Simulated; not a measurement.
The system is ScSi2.

```
CELL_PARAMETERS angstrom
3.66000 0.00000 0.00000
-1.83000 3.16965 0.00000
0.00000 0.00000 3.87000
ATOMIC_POSITIONS crystal
Sc 0.00000 0.00000 0.00000
Si 0.66667 0.33333 0.50000
Si 0.33333 0.66667 0.50000
```

- Program: an electronic-structure code
- Task: relaxation of cell and atoms
- Functional: exchange-only PBE
- Potentials or basis: JTH PAW
- Cutoff: 1350 eV (not typed: the program's choice for these potentials)
- k mesh: 8 × 8 × 7
- Occupations: methfessel-paxton, width 0.01 eV
- Spin: collinear spin, ferromagnetic start
- Starting moments: [0.5, 0.0, 0.0] μB

At the start: volume 14.97 Å³/atom.

Question: Where does the relaxation end?

Answer: It ends after 9 steps and the volume is 19.97 Å³/atom (+33.5 %); space group P6/mmm (No. 191, to 0.05 Å); moment 0.00 μB per cell.

Step by step:
| step | energy change (eV) | largest force (eV/Å) | volume (Å³) |
| --- | --- | --- | --- |
| 1 | 0.0000 | 0.0000 | 44.90 |
| 2 | -1.0539 | 0.0000 | 50.31 |
| 3 | -1.4771 | 0.0000 | 55.46 |
| 4 | -1.5985 | 0.0000 | 57.61 |
| 5 | -1.6263 | 0.0000 | 61.90 |
| 6 | -1.6368 | 0.0000 | 59.91 |
| 7 | -1.6375 | 0.0000 | 59.73 |
| 8 | -1.6380 | 0.0000 | 59.92 |
| 9 | -1.6387 | 0.0000 | 59.92 |

Final structure:
```yaml
crystal:
  lattice:
    - [4.25166, 0.00000, 0.00000]
    - [-2.12583, 3.68205, 0.00000]
    - [0.00000, 0.00000, 3.82751]
  atoms:
    - { symbol: Sc, position: [0.00000, 0.00000, 0.00000] }
    - { symbol: Si, position: [0.66667, 0.33333, 0.50000] }
    - { symbol: Si, position: [0.33333, 0.66667, 0.50000] }
```

Caveat: the volume moved by over 15 %; the plane-wave basis is chosen anew once the cell has moved, so the energies of steps on either side of that aren't comparable; the volume moved by +33 % from the deposited cell, more than functionals usually miss; the starting moments weren't kept.

Time and hardware: the run behind this (3 atoms in its input) took 70 s on 2 threads of Arm Neoverse V2, with a peak memory of 0.83 GiB. The command was `dft run input.yaml --threads 2 --pin off --max-ram 5120MiB --backend cpu --events-out ev --progress --plain --runs-dir out`. The host was shared, so the time is rough. The program was a development build.
